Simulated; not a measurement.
# InGaP2: a stacking-fault curve, part 2 of 2

This session takes InGaP2 and sets out to slide the crystal rigidly across a (0 0 -1) plane.

DFT LDA, scalar-relativistic, plane waves, PAW. Earlier steps stand in the parts before.

## Step 9: At f = 0.100

Input file input.yaml:

```yaml
crystal:
  lattice:
    - [-2.0273717651, -3.511510903, 0.0]
    - [2.0273717651, -3.511510903, 0.0]
    - [-0.2027371765, -0.3511510903, 19.9030283178]
  atoms:
    - { symbol: In, position: [0.9731503, 1.0, 0.268497] }
    - { symbol: In, position: [0.2731503, 0.3333333333, 0.6018303333] }
    - { symbol: In, position: [0.5731503, 0.6666666667, 0.9351636667] }
    - { symbol: Ga, position: [0.9231531, 1.0, 0.768469] }
    - { symbol: Ga, position: [0.3231531, 0.3333333333, 0.1018023333] }
    - { symbol: Ga, position: [0.6231531, 0.6666666667, 0.4351356667] }
    - { symbol: P, position: [0.9112175, 1.0, 0.887825] }
    - { symbol: P, position: [0.3112175, 0.3333333333, 0.2211583333] }
    - { symbol: P, position: [0.6112175, 0.6666666667, 0.5544916667] }
    - { symbol: P, position: [0.9601792, 1.0, 0.398208] }
    - { symbol: P, position: [0.2601792, 0.3333333333, 0.7315413333] }
    - { symbol: P, position: [0.6601792, 0.6666666667, 0.0648746667] }
basis:
  ecutwfc: 420
kpoints:
  mp_grid: { grid: [9, 9, 2] }
hamiltonian:
  xc: lda
scf:
  occupations: { method: gaussian, width: 0.03 }
output:
  forces: true
  stress: true
  eigenvalues: true
```

The run is started by

```bash
dft run input.yaml --threads 2 --pin off --max-ram 5120MiB --backend cpu --events-out ev --progress --plain --runs-dir out
```

The program printed (excerpt; [...] marks lines left out):

```text
[...]
SCF converged after 8 iterations
Free energy (F): -31851.197336 eV
[...]
E sigma→0 (E₀):  -31851.197336 eV
Fermi energy:    6.570975 eV
[...]
--- Forces (eV/Å), atoms counted from 1 ---
  atom   1  In    -0.00979137    -0.01614746     0.00181179
  atom   2  In    -0.00278630    -0.00559962     0.00179812
  atom   3  In    -0.10802495    -0.18354098     0.11248655
[...]
  atom   5  Ga    -0.05640014    -0.06146008     0.05002878
  atom   6  Ga    -0.00198308    -0.00346656     0.03758722
  atom   7  P     -0.00969681    -0.02614604     0.02017582
  atom   8  P      0.03209011     0.05322505     0.03031772
[...]
--- Stress (GPa, compression-positive) ---
       -4.459884      -0.075427       0.286708
       -0.075427      -4.368164       0.562994
        0.286708       0.562994      -4.521829
  P = ⅓ Tr σ = -4.4500 GPa (-44.500 kbar)
--- Band table (eV; the first three rows and the last of 82) ---
[...]
```

Run time: 86 s. Hardware: 2 threads of Arm Neoverse V1, shared host; peak memory 1.2 GiB.

## Step 10: A run with other settings

input.yaml, as its differences from that of step 9:

```diff
@@ -26,5 +26,6 @@
   occupations: { method: gaussian, width: 0.03 }
+  algorithm: direct_min
 output:
   forces: true
+  eigenvalues: true
   stress: true
-  eigenvalues: true
```

The run is started by

```bash
dft run input.yaml --threads 2 --pin off --max-ram 5120MiB --backend cpu --events-out ev --progress --plain --runs-dir out
```

The program printed:

```text
Warning: RAYON_NUM_THREADS=2 ignored (pool sized by the plan → 2); use --threads N
Engine: dft, aarch64-unknown-linux-gnu
Pseudopotentials: kind: paw
Pseudopotential: In, paw, valence charge 13, recommended cutoff 420 eV (normal), In.paw
Pseudopotential: Ga, paw, valence charge 13, recommended cutoff 420 eV (normal), Ga.paw
Pseudopotential: P, paw, valence charge 5, recommended cutoff 420 eV (normal), P.paw
Functional definition: SPW92
  exchange = slater_x
  correlation = pw_c
Crystal: 12 atoms, lattice volume = 283.385 Å³
Basis set: ecut = 420 eV, 5517 PW (Γ)
Bands: 66, of which v1, the nominal top of the filled ones, is band 54 counted from 1 (53 counted from 0)
Symmetry: 1 space group operations
Space group: P1 (ITA 1), of the structure as read, at distance tolerance 6.6e-5 Å
k-points: 82 of 162 (time reversal used)
Non-local potential: In, projectors of the file, l = 0: 2, l = 1: 2, l = 2: 2, l = 3: 2
Non-local potential: Ga, projectors of the file, l = 0: 2, l = 1: 2, l = 2: 3, l = 3: 1
Non-local potential: P, projectors of the file, l = 0: 2, l = 1: 2, l = 2: 2
PAW form: soft (Blöchl's): semilocal exchange-correlation on the pseudo side does not see the compensation charge
PAW frozen core: In, regenerated for the run's functional, and the local potential with it (the file was generated under x = pbe(κ = 0.804, μ = 0.2195149727645171), c = pbe(β = 0.06672455060314922))
PAW frozen core: Ga, regenerated for the run's functional, and the local potential with it (the file was generated under x = pbe(κ = 0.804, μ = 0.2195149727645171), c = pbe(β = 0.06672455060314922))
PAW frozen core: P, regenerated for the run's functional, and the local potential with it (the file was generated under x = pbe(κ = 0.804, μ = 0.2195149727645171), c = pbe(β = 0.06672455060314922))
PAW one-centre angular grid: In, 590 points (default); XC on 64 Gauss nodes
PAW one-centre angular grid: Ga, 590 points (default); XC on 64 Gauss nodes
PAW one-centre angular grid: P, 110 points (default); XC on 64 Gauss nodes
Initial density: superposition of atomic densities (neutral atoms: chi_scale 0, normalization atom), corrected by the library's trained network
Initial wavefunctions: pseudopotential atomic-orbital guess
Functional: x = slater, c = lda
SCF iter   1: F=—  HF=-31851.246285 eV  |F-HF|=—  |Δ(HF+E_count)|=         —  Δρ=7.76e-3  dr2=1.72e-1  ethr=1.77e-3  ⟨swp⟩=13.6  Hψ=27967  notcnv=0
preconditioner: auto → Resta (q_TF=auto, 2.323 Å⁻¹)  ε∞=4.0  [insulator: Δε(μ)=0.322 eV  Ē_g=13.333 eV  σ=0.030 eV  W_gap=1.00  n_scr=68 (ndim 8)  ℏωp=22.9 eV  f_vac=0.020  D(μ)=0.00/eV (n_scr^D=0)  ε∞_Penn≈4.0]
SCF iter   2: F=—  HF=-31851.216655 eV  |F-HF|=—  |Δ(HF+E_count)|=   2.96e-2  Δρ=3.79e-3  dr2=4.82e-2  ethr=1.59e-4  ⟨swp⟩=6.0  Hψ=16447  notcnv=0  defer=61
SCF iter   3: F=—  HF=-31851.199204 eV  |F-HF|=—  |Δ(HF+E_count)|=   1.75e-2  Δρ=6.54e-4  dr2=1.52e-2  ethr=4.47e-5  ⟨swp⟩=6.0  Hψ=13162  notcnv=0  defer=265
```

Run time: 2.4 min. Hardware: 2 threads of Arm Neoverse V1, shared host.

## Step 11: Why it ended so

The clock ran out.

The size of the job: 12 atoms, 66 bands, 3 SCF cycles over all loops.

What to do: allow more time or more cores.

## Step 12: f = 0.300

Input file input.yaml:

```yaml
crystal:
  lattice:
    - [-2.0273717651, -3.511510903, 0.0]
    - [2.0273717651, -3.511510903, 0.0]
    - [-0.6082115295, -1.0534532709, 19.9030283178]
  atoms:
    - { symbol: In, position: [0.9194509, 1.0, 0.268497] }
    - { symbol: In, position: [0.1527842333, 0.3333333333, 0.6018303333] }
    - { symbol: In, position: [0.3861175667, 0.6666666667, 0.9351636667] }
    - { symbol: Ga, position: [0.7694593, 1.0, 0.768469] }
    - { symbol: Ga, position: [0.3027926333, 0.3333333333, 0.1018023333] }
    - { symbol: Ga, position: [0.5361259667, 0.6666666667, 0.4351356667] }
    - { symbol: P, position: [0.7336525, 1.0, 0.887825] }
    - { symbol: P, position: [0.2669858333, 0.3333333333, 0.2211583333] }
    - { symbol: P, position: [0.5003191667, 0.6666666667, 0.5544916667] }
    - { symbol: P, position: [0.8805376, 1.0, 0.398208] }
    - { symbol: P, position: [0.1138709333, 0.3333333333, 0.7315413333] }
    - { symbol: P, position: [0.6472042667, 0.6666666667, 0.0648746667] }
basis:
  ecutwfc: 420
kpoints:
  mp_grid: { grid: [9, 9, 2] }
hamiltonian:
  xc: lda
scf:
  occupations: { method: gaussian, width: 0.03 }
output:
  forces: true
  stress: true
  eigenvalues: true
  write_density: true
  write_potential: true
  elf: true
  volumetric_format: npy
```

The run is started by

```bash
dft run input.yaml --threads 2 --pin off --max-ram 5120MiB --backend cpu --events-out ev --progress --plain --runs-dir out
```

The program printed (excerpt; [...] marks lines left out):

```text
Warning: RAYON_NUM_THREADS=2 ignored (pool sized by the plan → 2); use --threads N
[...]
Pseudopotentials: kind: paw
Pseudopotential: In, paw, valence charge 13, recommended cutoff 420 eV (normal), In.paw
Pseudopotential: Ga, paw, valence charge 13, recommended cutoff 420 eV (normal), Ga.paw
Pseudopotential: P, paw, valence charge 5, recommended cutoff 420 eV (normal), P.paw
Functional definition: SPW92
[...]
Crystal: 12 atoms, lattice volume = 283.385 Å³
[...]
  atom   5  Ga    -0.19355232    -0.09369325     0.09998358
  atom   6  Ga    -0.00460171    -0.00840253     0.00153905
  atom   7  P      0.02156883    -0.05126191     0.01869885
  atom   8  P      0.07524501     0.11734221     0.10168450
[...]
--- Stress (GPa, compression-positive) ---
       -4.647808      -0.385042       0.537495
       -0.385042      -4.739648       1.511705
        0.537495       1.511705      -4.539221
  P = ⅓ Tr σ = -4.6422 GPa (-46.422 kbar)
--- Band table (eV; the first three rows and the last of 82) ---
[...]
```

Run time: 2 min. Hardware: 2 threads of Arm Neoverse V1, shared host; peak memory 1.2 GiB.

Density in a lattice plane of the grid's cell (edges 4.05 and 19.94 Å, at 0.000 of the third edge), which holds In and Ga and P.

Ten even steps from ' ' (0.01 e/Å³) to '@' (7.25 e/Å³):
```
            
            
            
        ....
        --@@
            
            
            
            
            
            
            
            
::        ::
##        **
            
            
            
            
            
```
Columns run along the first of these edges and rows up along the second, over one cell in 6 and 20 even steps from the bottom left corner. Atoms in the plane (fractional): In at (0.92, 0.27), Ga at (0.77, 0.77), P at (0.73, 0.89), P at (0.88, 0.40).

ELF in the same plane.

Values, 12 rows by 6 columns:
```
0.70 0.24 0.27 0.81 0.55 0.72
0.47 0.05 0.05 0.42 0.79 0.80
0.30 0.66 0.66 0.45 0.12 0.06
0.06 0.19 0.25 0.13 0.04 0.03
0.17 0.45 0.47 0.44 0.14 0.03
0.03 0.15 0.34 0.20 0.04 0.02
0.71 0.74 0.28 0.47 0.86 0.18
0.53 0.31 0.04 0.07 0.40 0.54
0.05 0.24 0.62 0.62 0.23 0.08
0.03 0.07 0.22 0.26 0.13 0.04
0.02 0.20 0.66 0.75 0.55 0.10
0.06 0.12 0.20 0.19 0.07 0.03
```
Columns run along the first of these edges and rows up along the second, over one cell in 6 and 12 even steps from the bottom left corner. Atoms in the plane (fractional): In at (0.92, 0.27), Ga at (0.77, 0.77), P at (0.73, 0.89), P at (0.88, 0.40).

Both are smooth fields of the valence electrons: close to the nuclei they are not physical.

The highest ELF values outside the cores: 0.91 on the P–Ga line, 0.9 Å from P; 0.91 in the shell around P, 0.8 Å from P; 0.90 on the P–In line, 0.9 Å from P.

## Step 13: Variant: mp_grid.shift [0.5, 0.5, 0.5], dr2_threshold 1.0e-11

input.yaml, as its differences from that of step 12:

```diff
@@ -21,3 +21,3 @@
 kpoints:
-  mp_grid: { grid: [9, 9, 2] }
+  mp_grid: { grid: [9, 9, 2], shift: [0.5, 0.5, 0.5] }
 hamiltonian:
@@ -26,9 +26,6 @@
   occupations: { method: gaussian, width: 0.03 }
+  convergence: { dr2_threshold: 1.0e-11 }
 output:
   forces: true
+  eigenvalues: true
   stress: true
-  eigenvalues: true
-  write_density: true
-  write_potential: true
-  elf: true
-  volumetric_format: npy
```

The run is started by

```bash
dft run input.yaml --threads 2 --pin off --max-ram 5120MiB --backend cpu --events-out ev --progress --plain --runs-dir out
```

The program printed (excerpt; [...] marks lines left out):

```text
Warning: RAYON_NUM_THREADS=2 ignored (pool sized by the plan → 2); use --threads N
[...]
Pseudopotentials: kind: paw
Pseudopotential: In, paw, valence charge 13, recommended cutoff 420 eV (normal), In.paw
Pseudopotential: Ga, paw, valence charge 13, recommended cutoff 420 eV (normal), Ga.paw
Pseudopotential: P, paw, valence charge 5, recommended cutoff 420 eV (normal), P.paw
Functional definition: SPW92
[...]
Crystal: 12 atoms, lattice volume = 283.385 Å³
[...]
  atom   5  Ga    -0.19290344    -0.09132121     0.10151147
  atom   6  Ga    -0.00453116    -0.00691116     0.00268012
  atom   7  P      0.02233854    -0.05206554     0.01820921
  atom   8  P      0.07493804     0.11515597     0.10041949
[...]
--- Stress (GPa, compression-positive) ---
       -4.635388      -0.384700       0.534267
       -0.384700      -4.748144       1.512558
        0.534267       1.512558      -4.508666
  P = ⅓ Tr σ = -4.6307 GPa (-46.307 kbar)
--- Band table (eV; the first three rows and the last of 81) ---
[...]
```

Run time: 2.1 min. Hardware: 2 threads of Arm Neoverse V1, shared host; peak memory 1.2 GiB.

```tsv
run	ending	energy change	pressure (GPa)	gap (eV)	force (eV/Å)	cycles	time
step 12	converged	0	-4.6	0.26	0.99	9	2 min
variant	converged	-0.5 meV/atom	-4.6	0.80	0.99	14	2.1 min
```

Changing the k-point mesh and convergence setting moves the energy by -0.5 meV/atom, and the gap on the mesh goes from 0.26 to 0.80 eV. Sampling errors of the energy have no fixed sign. A gap read on a mesh depends on which points the mesh holds, and a coarse mesh shifts the density too.

## Step 14: f = 0.500

Input file input.yaml:

```yaml
crystal:
  lattice:
    - [-2.0273717651, -3.511510903, 0.0]
    - [2.0273717651, -3.511510903, 0.0]
    - [-1.0136858826, -1.7557554515, 19.9030283178]
  atoms:
    - { symbol: In, position: [0.8657515, 1.0, 0.268497] }
    - { symbol: In, position: [0.0324181667, 0.3333333333, 0.6018303333] }
    - { symbol: In, position: [0.1990848333, 0.6666666667, 0.9351636667] }
    - { symbol: Ga, position: [0.6157655, 1.0, 0.768469] }
    - { symbol: Ga, position: [0.2824321667, 0.3333333333, 0.1018023333] }
    - { symbol: Ga, position: [0.4490988333, 0.6666666667, 0.4351356667] }
    - { symbol: P, position: [0.5560875, 1.0, 0.887825] }
    - { symbol: P, position: [0.2227541667, 0.3333333333, 0.2211583333] }
    - { symbol: P, position: [0.3894208333, 0.6666666667, 0.5544916667] }
    - { symbol: P, position: [0.800896, 1.0, 0.398208] }
    - { symbol: P, position: [-0.0324373333, 0.3333333333, 0.7315413333] }
    - { symbol: P, position: [0.6342293333, 0.6666666667, 0.0648746667] }
basis:
  ecutwfc: 420
kpoints:
  mp_grid: { grid: [9, 9, 2] }
hamiltonian:
  xc: lda
scf:
  occupations: { method: gaussian, width: 0.03 }
output:
  forces: true
  stress: true
  eigenvalues: true
```

The run is started by

```bash
dft run input.yaml --threads 2 --pin off --max-ram 5120MiB --backend cpu --events-out ev --progress --plain --runs-dir out
```

The program printed (excerpt; [...] marks lines left out):

```text
Warning: crystal.symmetry: narrowed to the stabiliser of the k-point mesh — unitary ops 2 → 1; excluded 1 operation that carries a point of the 9×9×2 mesh (shift [0, 0, 0]) off the mesh (the run samples exactly the mesh kpoints.mp_grid names, as under crystal.symmetry.detect: false, and [...]
Warning: RAYON_NUM_THREADS=2 ignored (pool sized by the plan → 2); use --threads N
[...]
Pseudopotentials: kind: paw
Pseudopotential: In, paw, valence charge 13, recommended cutoff 420 eV (normal), In.paw
Pseudopotential: Ga, paw, valence charge 13, recommended cutoff 420 eV (normal), Ga.paw
[...]
  atom   2  In     0.00604849    -0.00352662    -0.06844923
  atom   3  In    -0.06004103     0.03470138     0.32727084
  atom   4  Ga     0.10634014    -0.06138058    -0.07405004
  atom   5  Ga    -0.16558462     0.09565494     0.13864092
  atom   6  Ga     0.00068068    -0.00037358    -0.03068284
  atom   7  P      0.08078948    -0.04671869     0.00740186
  atom   8  P      0.00947453    -0.00541860     0.15913626
[...]
--- Stress (GPa, compression-positive) ---
       -4.708685      -0.471242      -0.546468
       -0.471242      -5.252930       0.314949
       -0.546468       0.314949      -4.085199
  P = ⅓ Tr σ = -4.6823 GPa (-46.823 kbar)
--- Band table (eV; the first three rows and the last of 82) ---
[...]
```

Run time: 80 s. Hardware: 2 threads of Arm Neoverse V1, shared host; peak memory 1.2 GiB.

## Step 15: Results of the scan

All points in order; energies are free energies above the reference cell:

```tsv
f	γ (mJ/m²)	shear traction (GPa)	gap on the mesh (eV)
0.000	0	0.0	0.36
0.100	66	3.3	0.35
0.200	270	6.7	0.32
0.300	594	8.8	0.26
0.400	933	7.0	0.19
0.500	1089	0.0	0.16
```

Not run, since symmetry makes them alike: 0.600 repeats 0.400, 0.800 repeats 0.200, 0.700 repeats 0.300, 0.900 repeats 0.100. Energy, pressure and gap are the same there.

## Step 16: Summary of results

What follows sums up all 2 parts.

| quantity | value |
| --- | --- |
| highest fault energy sampled | 1089 mJ/m² at f = 0.500 |
| largest shear traction sampled | 8.8 GPa |
| step 5, run with occupations.method methfessel_paxton, occupations.width 0.005 (against step 4) | 0.0 meV/atom |
| step 7, run with occupations.method fermi_dirac, occupations.width 1.0 (against step 6) | converged, 10 SCF cycles; not a sound result |
| step 10, run with scf.algorithm direct_min (against step 9) | out of time, 3 SCF cycles |
| step 13, run with mp_grid.shift [0.5, 0.5, 0.5], dr2_threshold 1.0e-11 (against step 12) | -0.5 meV/atom; the gap on the mesh goes from 0.26 to 0.80 eV |

In words: Of the points run, the one at f = 0.500 is highest, 1089 mJ/m². The gap on the mesh stays between 0.16 and 0.36 eV.

Spin-orbit coupling is left out, though the cell holds In; it can move the gap. Counted by bands, a gap of 0.35 eV stays open on the mesh in one run that reads as metallic: the smearing reaches across it.
